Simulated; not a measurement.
# C7H15Br: one molecule under many settings

How do the results and run time of C7H15Br respond when the settings are drawn wide?

Method: the settings change from run to run; program: unnamed code, Gaussian basis.

## (1) The geometry

The geometry comes from an earlier relaxation with PBE0-D4 in a triple-zeta def2 set; it is a stationary point, not always the lowest conformer.

SMILES `CCCCCCCBr`, 23 atoms, charge 0, spin multiplicity 1.

Atoms are counted from 1 here; the program's logs count them from 0.

Bond lengths: C1–C2 1.519 Å, C1–H9 1.092 Å, C1–H10 1.094 Å, C1–H11 1.094 Å, C2–C3 1.521 Å, C2–H12 1.095 Å, C2–H13 1.096 Å, C3–C4 1.523 Å, C3–H14 1.096 Å, C3–H15 1.098 Å, C4–C5 1.521 Å, C4–H16 1.096 Å, C4–H17 1.097 Å, C5–C6 1.521 Å, C5–H18 1.093 Å, C5–H19 1.096 Å, C6–C7 1.510 Å, C6–H20 1.094 Å and more. Angles: C2–C1–H9 111.6°, C2–C1–H10 111.1°, C2–C1–H11 111.1°, H9–C1–H10 107.7°, H9–C1–H11 107.7°, H10–C1–H11 107.4°, C1–C2–C3 112.6°, C1–C2–H12 109.3°, C1–C2–H13 109.8°, C3–C2–H12 109.9°, C3–C2–H13 109.0°, H12–C2–H13 106.0°, C2–C3–C4 114.3°, C2–C3–H14 108.7°, C2–C3–H15 109.3°, C4–C3–H14 108.9°, C4–C3–H15 109.4°, H14–C3–H15 106.0° and more.

## (2) RPA/ANO-RCC-VTZP

Options: unrestricted orbitals.

Contents of in.yaml:

```yaml
crystal:
  periodic: [false, false, false]
  atoms:
    - {symbol: C, position_ang: [2.509721, 2.110398, 1.173750]}
    - {symbol: C, position_ang: [1.431201, 1.064953, 0.949211]}
    - {symbol: C, position_ang: [1.211534, 0.758709, -0.524677]}
    - {symbol: C, position_ang: [0.198382, -0.346030, -0.791972]}
    - {symbol: C, position_ang: [-1.218380, 0.001967, -0.361185]}
    - {symbol: C, position_ang: [-2.261677, -1.026589, -0.770744]}
    - {symbol: C, position_ang: [-2.030185, -2.426644, -0.253806]}
    - {symbol: Br, position_ang: [-2.013976, -2.511233, 1.697381]}
    - {symbol: H, position_ang: [2.654266, 2.317937, 2.236407]}
    - {symbol: H, position_ang: [2.251672, 3.053605, 0.683580]}
    - {symbol: H, position_ang: [3.469498, 1.780851, 0.765560]}
    - {symbol: H, position_ang: [0.495560, 1.406610, 1.402967]}
    - {symbol: H, position_ang: [1.698781, 0.138527, 1.470952]}
    - {symbol: H, position_ang: [2.172026, 0.476207, -0.971218]}
    - {symbol: H, position_ang: [0.896118, 1.674271, -1.041451]}
    - {symbol: H, position_ang: [0.529362, -1.256119, -0.277819]}
    - {symbol: H, position_ang: [0.198477, -0.580004, -1.863731]}
    - {symbol: H, position_ang: [-1.258980, 0.130622, 0.723949]}
    - {symbol: H, position_ang: [-1.498536, 0.967685, -0.796794]}
    - {symbol: H, position_ang: [-3.254777, -0.690195, -0.459441]}
    - {symbol: H, position_ang: [-2.287079, -1.104381, -1.866424]}
    - {symbol: H, position_ang: [-2.822329, -3.106262, -0.560293]}
    - {symbol: H, position_ang: [-1.070670, -2.834885, -0.564203]}
basis:
  gaussian: {orbitals: ANO-RCC-VTZP}
magnetization: {spin_polarized: true, initial_magnetization: 0}
hamiltonian: {xc: {name: PBE}}
correlation: {method: rpa}
```

Launch:

```
dft run in.yaml --threads 4 --pin off --events-out ev --progress --plain --max-ram 66560MiB --backend cuda --devices 0, --max-vram 37GiB
```

The log of the run:

```text
Functional definition: PBE
  name "PBE"
  cite "Perdew, Burke & Ernzerhof, Phys. Rev. Lett. 77, 3865 (1996) doi:10.1103/PhysRevLett.77.3865"
  parent pbe
  parameter kappa = 0.804
  parameter beta = 0.06672455060314922
  exchange = pbe_x(kappa = kappa, mu = beta*pi^2/3)
  correlation = pbe_c(beta = beta)
2657 factors; integrals over basis functions are off by at most 1.2e-3 eV
mean field evaluation 1: about -78381.6656 eV, gradient 7.7e1 eV
mean field evaluation 2: about -78381.6676 eV, gradient 7.7e1 eV
mean field evaluation 4: about -78408.2833 eV, gradient 2.2e1 eV
mean field evaluation 8: about -78410.8734 eV, gradient 4.6e-1 eV
mean field evaluation 16: about -78410.8758 eV, gradient 1.5e-4 eV
mean field -78410.87580786 eV, -2881.5465371383 hartree, gradient 4.3e-6 eV, S^2 0.000000; 0 other end points of the search recorded, 0 dependent functions left out
16 core orbitals not correlated: weight in the atoms' cores, before any rotation towards them, 1.000 or more for the frozen orbitals, at most 0.000 for the correlated occupied ones
reference -78325.42279763 eV, -2878.4061969346 hartree; 30, 30 occupied and 417, 417 virtual orbitals, 2657 factors
Total energy: -78391.68403574 eV, -2880.8412525217 hartree
Relativity: scalar
```

It took 27 s on 1 × H100 (card shared with other runs) with 4 threads of AMD EPYC 7R13, shared host; peak host memory 3.3 GiB.

⟨S²⟩ 0.000.

## (3) wB97X-V/def2-SVP

Set apart from the defaults: atoms shaken by 0.08 Å.

Contents of in.yaml:

```yaml
crystal:
  periodic: [false, false, false]
  atoms:
    - {symbol: C, position_ang: [2.474569, 2.021931, 1.229471]}
    - {symbol: C, position_ang: [1.430241, 1.016075, 0.918934]}
    - {symbol: C, position_ang: [1.221738, 0.832538, -0.701096]}
    - {symbol: C, position_ang: [0.346685, -0.419426, -0.817158]}
    - {symbol: C, position_ang: [-1.240122, -0.018835, -0.338384]}
    - {symbol: C, position_ang: [-2.289062, -0.889927, -0.723485]}
    - {symbol: C, position_ang: [-1.837448, -2.432547, -0.197570]}
    - {symbol: Br, position_ang: [-1.898573, -2.607239, 1.585020]}
    - {symbol: H, position_ang: [2.697148, 2.197939, 2.294335]}
    - {symbol: H, position_ang: [2.361673, 3.042786, 0.748317]}
    - {symbol: H, position_ang: [3.414246, 1.789197, 0.628711]}
    - {symbol: H, position_ang: [0.532940, 1.582031, 1.527923]}
    - {symbol: H, position_ang: [1.821487, 0.242162, 1.405400]}
    - {symbol: H, position_ang: [2.206098, 0.530447, -1.049628]}
    - {symbol: H, position_ang: [0.765701, 1.717186, -0.967610]}
    - {symbol: H, position_ang: [0.504476, -1.350900, -0.285936]}
    - {symbol: H, position_ang: [0.237412, -0.603612, -1.855619]}
    - {symbol: H, position_ang: [-1.276841, 0.168392, 0.680081]}
    - {symbol: H, position_ang: [-1.526603, 0.967428, -0.826251]}
    - {symbol: H, position_ang: [-3.277135, -0.732074, -0.406415]}
    - {symbol: H, position_ang: [-2.366989, -1.136286, -1.823509]}
    - {symbol: H, position_ang: [-2.844089, -3.048960, -0.459473]}
    - {symbol: H, position_ang: [-1.016024, -2.772416, -0.555566]}
basis:
  gaussian: {orbitals: def2-SVP}
hamiltonian: {xc: {name: wB97X-V}}
output: {forces: true}
```

Launch:

```
dft run in.yaml --threads 4 --pin off --events-out ev --progress --plain --max-ram 66560MiB --backend cpu
```

The log of the run:

```text
Functional definition: wB97X-V
  name "wB97X-V"
  cite "Mardirossian & Head-Gordon, Phys. Chem. Chem. Phys. 16, 9904 (2014) doi:10.1039/C3CP54374A"
  cite "Becke, J. Chem. Phys. 107, 8554 (1997) doi:10.1063/1.475007"
  cite "Vydrov & Van Voorhis, J. Chem. Phys. 133, 244103 (2010) doi:10.1063/1.3521275"
  parameter omega = 0.3/bohr
  parameter cx = 0.167
  parameter cx1 = 0.603
  parameter cx2 = 1.194
  parameter css0 = 0.556
  parameter css1 = -0.257
  parameter cos0 = 1.219
  parameter cos1 = -1.850
  parameter b = 6.0
  parameter c = 0.01
  exchange = spin_sum(e_x_unif_sr(omega)*poly(b97_u_x, 1 - cx, cx1, cx2)) + cx*exact_x_sr(omega) + exact_x_lr(omega)
  correlation = spin_sum(e_c_pw_same_spin*poly(b97_u_same, css0, css1))
      + integral(e_c_pw_opposite_spin*poly(b97_u_opposite, cos0, cos1)) + vv10(b, c)
2097 factors; integrals over basis functions are off by at most 1.4e-3 eV
560 factors; integrals over basis functions are off by at most 5.9e-6 eV
mean field evaluation 1: about -77519.5899 eV, gradient 4.3e1 eV
mean field evaluation 2: about -77522.3228 eV, gradient 3.0e1 eV
mean field evaluation 4: about -77524.4095 eV, gradient 1.3e0 eV
mean field evaluation 8: about -77524.7024 eV, gradient 4.3e-2 eV
mean field evaluation 16: about -77524.7024 eV, gradient 2.8e-5 eV
mean field -77524.70242892 eV, -2848.9802661320 hartree, gradient 2.8e-5 eV, S^2 0.000000; 0 other end points of the search recorded, 0 dependent functions left out
the calculation of the forces begins
reference -77524.70242664 eV, -2848.9802660484 hartree; 46, 46 occupied and 159, 159 virtual orbitals, 2097 factors
Total energy: -77524.70242664 eV, -2848.9802660484 hartree
Atom 0 at     2.474569     2.021931     1.229471 Å, force     2.923992     2.511593    -2.305244 eV/Å
Atom 1 at     1.430241     1.016075     0.918934 Å, force    -3.325348     6.135943    -2.003945 eV/Å
Atom 2 at     1.221738     0.832538    -0.701096 Å, force     0.964596    -4.207099     6.102285 eV/Å
Atom 3 at     0.346685    -0.419426    -0.817158 Å, force    -4.659278     2.365943     0.440535 eV/Å
Atom 4 at    -1.240122    -0.018835    -0.338384 Å, force     3.488375     3.387154    -3.182909 eV/Å
Atom 5 at    -2.289062    -0.889927    -0.723485 Å, force     1.467744    -7.014893    -1.880755 eV/Å
Atom 6 at    -1.837448    -2.432547    -0.197570 Å, force   -11.259136     3.383621    -1.028598 eV/Å
Atom 7 at    -1.898573    -2.607239     1.585020 Å, force     0.542121    -0.070665     4.075262 eV/Å
Atom 8 at     2.697148     2.197939     2.294335 Å, force     0.049370    -0.275032    -0.038361 eV/Å
Atom 9 at     2.361673     3.042786     0.748317 Å, force    -0.799771    -0.519222     0.649226 eV/Å
Atom 10 at     3.414246     1.789197     0.628711 Å, force    -0.250100    -0.365884     1.159416 eV/Å
Atom 11 at     0.532940     1.582031     1.527923 Å, force     1.159906    -2.351852    -1.700611 eV/Å
Atom 12 at     1.821487     0.242162     1.405400 Å, force     0.723471    -4.723119     2.086399 eV/Å
Atom 13 at     2.206098     0.530447    -1.049628 Å, force     0.518976     0.780687    -0.708331 eV/Å
Atom 14 at     0.765701     1.717186    -0.967610 Å, force    -0.954251     2.201938    -1.722551 eV/Å
Atom 15 at     0.504476    -1.350900    -0.285936 Å, force     1.239298    -0.111991     0.442121 eV/Å
Atom 16 at     0.237412    -0.603612    -1.855619 Å, force    -0.170826    -0.850096    -1.626460 eV/Å
Atom 17 at    -1.276841     0.168392     0.680081 Å, force     0.198815     0.344069     2.701525 eV/Å
Atom 18 at    -1.526603     0.967428    -0.826251 Å, force     0.800872    -0.351285     0.468250 eV/Å
Atom 19 at    -3.277135    -0.732074    -0.406415 Å, force    -1.666364     0.671381     1.038089 eV/Å
Atom 20 at    -2.366989    -1.136286    -1.823509 Å, force     0.203250     0.783417     0.497613 eV/Å
Atom 21 at    -2.844089    -3.048960    -0.459473 Å, force     2.806219     0.824441    -0.384666 eV/Å
Atom 22 at    -1.016024    -2.772416    -0.555566 Å, force     5.998071    -2.549051    -3.078288 eV/Å
Dipole moment:     0.015091     0.103110    -0.337313 e Å
```

It took 14 s on 4 threads of AMD EPYC 7R13, shared host; peak memory 1 GiB.

Largest force 11.801 eV/Å, dipole 1.70 D.

## (4) PBE0/pcseg-2

This run has charge +1, multiplicity 2, restricted open-shell orbitals, density fitting with cc-pVTZ-jkfit, D3(BJ) with three-body dispersion, the search for lower states set to full.

Contents of in.yaml:

```yaml
crystal:
  periodic: [false, false, false]
  atoms:
    - {symbol: C, position_ang: [2.509721, 2.110398, 1.173750]}
    - {symbol: C, position_ang: [1.431201, 1.064953, 0.949211]}
    - {symbol: C, position_ang: [1.211534, 0.758709, -0.524677]}
    - {symbol: C, position_ang: [0.198382, -0.346030, -0.791972]}
    - {symbol: C, position_ang: [-1.218380, 0.001967, -0.361185]}
    - {symbol: C, position_ang: [-2.261677, -1.026589, -0.770744]}
    - {symbol: C, position_ang: [-2.030185, -2.426644, -0.253806]}
    - {symbol: Br, position_ang: [-2.013976, -2.511233, 1.697381]}
    - {symbol: H, position_ang: [2.654266, 2.317937, 2.236407]}
    - {symbol: H, position_ang: [2.251672, 3.053605, 0.683580]}
    - {symbol: H, position_ang: [3.469498, 1.780851, 0.765560]}
    - {symbol: H, position_ang: [0.495560, 1.406610, 1.402967]}
    - {symbol: H, position_ang: [1.698781, 0.138527, 1.470952]}
    - {symbol: H, position_ang: [2.172026, 0.476207, -0.971218]}
    - {symbol: H, position_ang: [0.896118, 1.674271, -1.041451]}
    - {symbol: H, position_ang: [0.529362, -1.256119, -0.277819]}
    - {symbol: H, position_ang: [0.198477, -0.580004, -1.863731]}
    - {symbol: H, position_ang: [-1.258980, 0.130622, 0.723949]}
    - {symbol: H, position_ang: [-1.498536, 0.967685, -0.796794]}
    - {symbol: H, position_ang: [-3.254777, -0.690195, -0.459441]}
    - {symbol: H, position_ang: [-2.287079, -1.104381, -1.866424]}
    - {symbol: H, position_ang: [-2.822329, -3.106262, -0.560293]}
    - {symbol: H, position_ang: [-1.070670, -2.834885, -0.564203]}
basis:
  gaussian: {orbitals: pcseg-2, fitting: {mean_field: cc-pVTZ-jkfit}}
total_charge: 1
magnetization: {spin_polarized: false, initial_magnetization: 1}
hamiltonian: {xc: {name: PBE0}, dispersion: d3bjatm}
scf: {lower_state_search: full}
output: {forces: true}
```

Launch:

```
dft run in.yaml --threads 4 --pin off --events-out ev --progress --plain --max-ram 66560MiB --backend cuda --devices 0, --max-vram 37GiB
```

The log of the run (excerpt; [...] marks lines left out):

```text
Functional definition: PBE0
  name "PBE0"
  cite "Adamo & Barone, J. Chem. Phys. 110, 6158 (1999) doi:10.1063/1.478522"
  cite "Perdew, Burke & Ernzerhof, Phys. Rev. Lett. 77, 3865 (1996) doi:10.1103/PhysRevLett.77.3865"
  parent pbe
[...]
1210 factors; integrals over basis functions are off by at most 7.8e-1 eV
[...]
mean field -77527.54302561 eV, -2849.0846561351 hartree, gradient 7.1e-6 eV, S^2 0.750000; 17 other end points of the search recorded, 0 dependent functions left out
[...]
reference -77527.54307629 eV, -2849.0846579977 hartree; 46, 45 occupied and 417, 418 virtual orbitals, 1210 factors
Total energy: -77528.04729058 eV, -2849.1031875309 hartree
Atom 0 at     2.509721     2.110398     1.173750 Å, force    -0.335559    -0.047068    -0.288380 eV/Å
Atom 1 at     1.431201     1.064953     0.949211 Å, force     0.907627    -0.141249     0.169247 eV/Å
[...]
Atom 13 at     2.172026     0.476207    -0.971218 Å, force     0.128284     0.112799     0.121742 eV/Å
Atom 14 at     0.896118     1.674271    -1.041451 Å, force     0.042051    -0.129738    -0.127061 eV/Å
Atom 15 at     0.529362    -1.256119    -0.277819 Å, force     0.031194     0.047381    -0.011598 eV/Å
Atom 16 at     0.198477    -0.580004    -1.863731 Å, force    -0.063294     0.208289    -0.179115 eV/Å
Atom 17 at    -1.258980     0.130622     0.723949 Å, force     0.112653    -0.179826     0.523106 eV/Å
Atom 18 at    -1.498536     0.967685    -0.796794 Å, force    -0.009962    -0.127211     0.000068 eV/Å
Atom 19 at    -3.254777    -0.690195    -0.459441 Å, force     0.039003    -0.035388    -0.070761 eV/Å
Atom 20 at    -2.287079    -1.104381    -1.866424 Å, force    -0.018115    -0.042319     0.097407 eV/Å
Atom 21 at    -2.822329    -3.106262    -0.560293 Å, force    -0.283158    -0.072809     0.144104 eV/Å
Atom 22 at    -1.070670    -2.834885    -0.564203 Å, force    -0.017369    -0.051321     0.134067 eV/Å
Dipole moment:    -0.091082    -0.059495    -0.377226 e Å
```

Wall time 41 s (1 × H100 (card shared with other runs) with 4 threads of AMD EPYC 7R13, shared host); peak host memory 1.1 GiB.

Largest force 0.999 eV/Å.

## (5) wB97M-V/cc-pVDZ

This run has charge -1, multiplicity 2, atoms shaken by 0.03 Å, density fitting with def2-universal-jkfit.

Contents of in.yaml:

```yaml
crystal:
  periodic: [false, false, false]
  atoms:
    - {symbol: C, position_ang: [2.533641, 2.110161, 1.158648]}
    - {symbol: C, position_ang: [1.418525, 1.070275, 0.923372]}
    - {symbol: C, position_ang: [1.209767, 0.746516, -0.531342]}
    - {symbol: C, position_ang: [0.237053, -0.340311, -0.812238]}
    - {symbol: C, position_ang: [-1.233613, -0.000855, -0.397072]}
    - {symbol: C, position_ang: [-2.260047, -1.071607, -0.728026]}
    - {symbol: C, position_ang: [-2.005440, -2.394445, -0.225268]}
    - {symbol: Br, position_ang: [-2.010662, -2.498225, 1.768967]}
    - {symbol: H, position_ang: [2.657703, 2.321833, 2.265612]}
    - {symbol: H, position_ang: [2.280192, 3.032903, 0.676193]}
    - {symbol: H, position_ang: [3.459481, 1.803592, 0.738673]}
    - {symbol: H, position_ang: [0.504584, 1.442087, 1.404364]}
    - {symbol: H, position_ang: [1.723995, 0.176346, 1.468951]}
    - {symbol: H, position_ang: [2.155000, 0.455490, -0.941872]}
    - {symbol: H, position_ang: [0.889246, 1.649475, -1.065700]}
    - {symbol: H, position_ang: [0.565782, -1.266367, -0.194006]}
    - {symbol: H, position_ang: [0.190519, -0.577686, -1.857720]}
    - {symbol: H, position_ang: [-1.237657, 0.123227, 0.675948]}
    - {symbol: H, position_ang: [-1.522805, 0.972123, -0.829923]}
    - {symbol: H, position_ang: [-3.260489, -0.694324, -0.490735]}
    - {symbol: H, position_ang: [-2.268030, -1.079163, -1.870657]}
    - {symbol: H, position_ang: [-2.884606, -3.116980, -0.570541]}
    - {symbol: H, position_ang: [-1.022964, -2.871812, -0.546199]}
basis:
  gaussian: {orbitals: cc-pVDZ, fitting: {mean_field: def2-universal-jkfit}}
total_charge: -1
magnetization: {spin_polarized: true, initial_magnetization: 1}
hamiltonian: {xc: {name: wB97M-V}}
```

Launch:

```
dft run in.yaml --threads 4 --pin off --events-out ev --progress --plain --max-ram 66560MiB --backend cpu
```

The log of the run (excerpt; [...] marks lines left out):

```text
Functional definition: wB97M-V
  name "wB97M-V"
  cite "Mardirossian & Head-Gordon, J. Chem. Phys. 144, 214110 (2016) doi:10.1063/1.4952647"
  cite "Becke, J. Chem. Phys. 107, 8554 (1997) doi:10.1063/1.475007"
  cite "Vydrov & Van Voorhis, J. Chem. Phys. 133, 244103 (2010) doi:10.1063/1.3521275"
  # Of w^i u^j: cxij and so on, Table III.
[...]
  gx(w, u) = 1 - cx + cx01*u + cx10*w
  gss(w, u) = css00 + css04*u^4 + css10*w + css20*w^2 + css43*w^4*u^3
  gos(w, u) = cos00 + cos10*w + (cos20 + cos21*u)*w^2 + (cos60 + cos61*u)*w^6
[...]
      + integral(e_c_pw_mod_opposite_spin*gos(b97_w_opposite, b97_u_opposite)) + vv10(b, c)
1061 factors; integrals over basis functions are off by at most 2.7e-1 eV
1061 factors; integrals over basis functions are off by at most 3.2e-7 eV
[...]
mean field -77538.94889271 eV, -2849.5038140200 hartree, gradient 4.3e-5 eV, S^2 0.752274; 2 other end points of the search recorded, 0 dependent functions left out
reference -77538.94894860 eV, -2849.5038160738 hartree; 47, 46 occupied and 153, 154 virtual orbitals, 1061 factors
Total energy: -77538.94894860 eV, -2849.5038160738 hartree
```

It took 33 s on 4 threads of AMD EPYC 7R13, shared host; peak memory 1.8 GiB.

⟨S²⟩ 0.752.

## (6) B2GP-PLYP/def2-SVP

This run has atoms shaken by 0.08 Å, high accuracy.

Contents of in.yaml:

```yaml
crystal:
  periodic: [false, false, false]
  atoms:
    - {symbol: C, position_ang: [2.612894, 2.021731, 1.319718]}
    - {symbol: C, position_ang: [1.449128, 0.937299, 0.860333]}
    - {symbol: C, position_ang: [1.215026, 0.661964, -0.532422]}
    - {symbol: C, position_ang: [0.125250, -0.351979, -0.930488]}
    - {symbol: C, position_ang: [-1.301264, 0.033471, -0.410409]}
    - {symbol: C, position_ang: [-2.286989, -0.943460, -0.806564]}
    - {symbol: C, position_ang: [-2.070821, -2.514175, -0.176650]}
    - {symbol: Br, position_ang: [-2.178742, -2.488592, 1.784727]}
    - {symbol: H, position_ang: [2.723425, 2.175831, 2.394558]}
    - {symbol: H, position_ang: [2.241753, 2.841778, 0.735843]}
    - {symbol: H, position_ang: [3.612086, 1.790379, 0.696659]}
    - {symbol: H, position_ang: [0.551467, 1.461917, 1.442640]}
    - {symbol: H, position_ang: [1.513330, 0.013632, 1.395041]}
    - {symbol: H, position_ang: [2.097770, 0.490771, -0.964301]}
    - {symbol: H, position_ang: [0.965721, 1.721635, -1.211382]}
    - {symbol: H, position_ang: [0.750138, -1.288463, -0.370444]}
    - {symbol: H, position_ang: [0.328966, -0.582603, -1.774254]}
    - {symbol: H, position_ang: [-1.186651, 0.137938, 0.602280]}
    - {symbol: H, position_ang: [-1.540815, 0.983279, -0.843267]}
    - {symbol: H, position_ang: [-3.334046, -0.687350, -0.405296]}
    - {symbol: H, position_ang: [-2.225339, -1.068357, -1.841286]}
    - {symbol: H, position_ang: [-2.865033, -3.243793, -0.519048]}
    - {symbol: H, position_ang: [-1.036263, -2.893300, -0.713541]}
basis:
  gaussian: {orbitals: def2-SVP}
hamiltonian: {xc: {name: B2GP-PLYP}}
accuracy: high
output: {forces: true}
```

The command is unchanged.

The log of the run (excerpt; [...] marks lines left out):

```text
Functional definition: B2GP-PLYP
  name "B2GP-PLYP"
  cite "Karton, Tarnopolsky, Lamère, Schatz & Martin, J. Phys. Chem. A 112, 12868 (2008) doi:10.1021/jp801805p"
  cite "Becke, Phys. Rev. A 38, 3098 (1988) doi:10.1103/PhysRevA.38.3098"
  cite "Lee, Yang & Parr, Phys. Rev. B 37, 785 (1988) doi:10.1103/PhysRevB.37.785"
[...]
5042 factors; integrals over basis functions are off by at most 5.0e-8 eV
[...]
mean field -77492.45746943 eV, -2847.7952857273 hartree, gradient 3.4e-8 eV, S^2 0.000000; 0 other end points of the search recorded, 0 dependent functions left out
16 core orbitals not correlated: weight in the atoms' cores, before any rotation towards them, 1.000 or more for the frozen orbitals, at most 0.000 for the correlated occupied ones
reference -77492.45749738 eV, -2847.7952867544 hartree; 30, 30 occupied and 159, 159 virtual orbitals, 5042 factors
[...]
Atom 13 at     2.097770     0.490771    -0.964301 Å, force     4.034175    -1.708846    -2.091859 eV/Å
Atom 14 at     0.965721     1.721635    -1.211382 Å, force     0.383179    -2.263569     2.101442 eV/Å
Atom 15 at     0.750138    -1.288463    -0.370444 Å, force    -2.720034     1.527560    -0.899747 eV/Å
Atom 16 at     0.328966    -0.582603    -1.774254 Å, force     1.404196    -2.788693   -12.227482 eV/Å
Atom 17 at    -1.186651     0.137938     0.602280 Å, force    -0.088108     0.415318     3.036072 eV/Å
Atom 18 at    -1.540815     0.983279    -0.843267 Å, force    -0.222717     1.015229    -0.331116 eV/Å
Atom 19 at    -3.334046    -0.687350    -0.405296 Å, force     1.242843    -0.075976    -1.048340 eV/Å
Atom 20 at    -2.225339    -1.068357    -1.841286 Å, force    -0.555266    -0.337133    -2.173278 eV/Å
Atom 21 at    -2.865033    -3.243793    -0.519048 Å, force     0.620968     1.054968     0.309328 eV/Å
Atom 22 at    -1.036263    -2.893300    -0.713541 Å, force    -2.289862     0.678224     2.189605 eV/Å
Dipole moment:     0.011274     0.048312    -0.366119 e Å
```

It took 67 s on 4 threads of AMD EPYC 7R13, shared host; peak memory 2 GiB.

Largest force 14.387 eV/Å, dipole 1.77 D.

(Continued in part 2 of 2.)
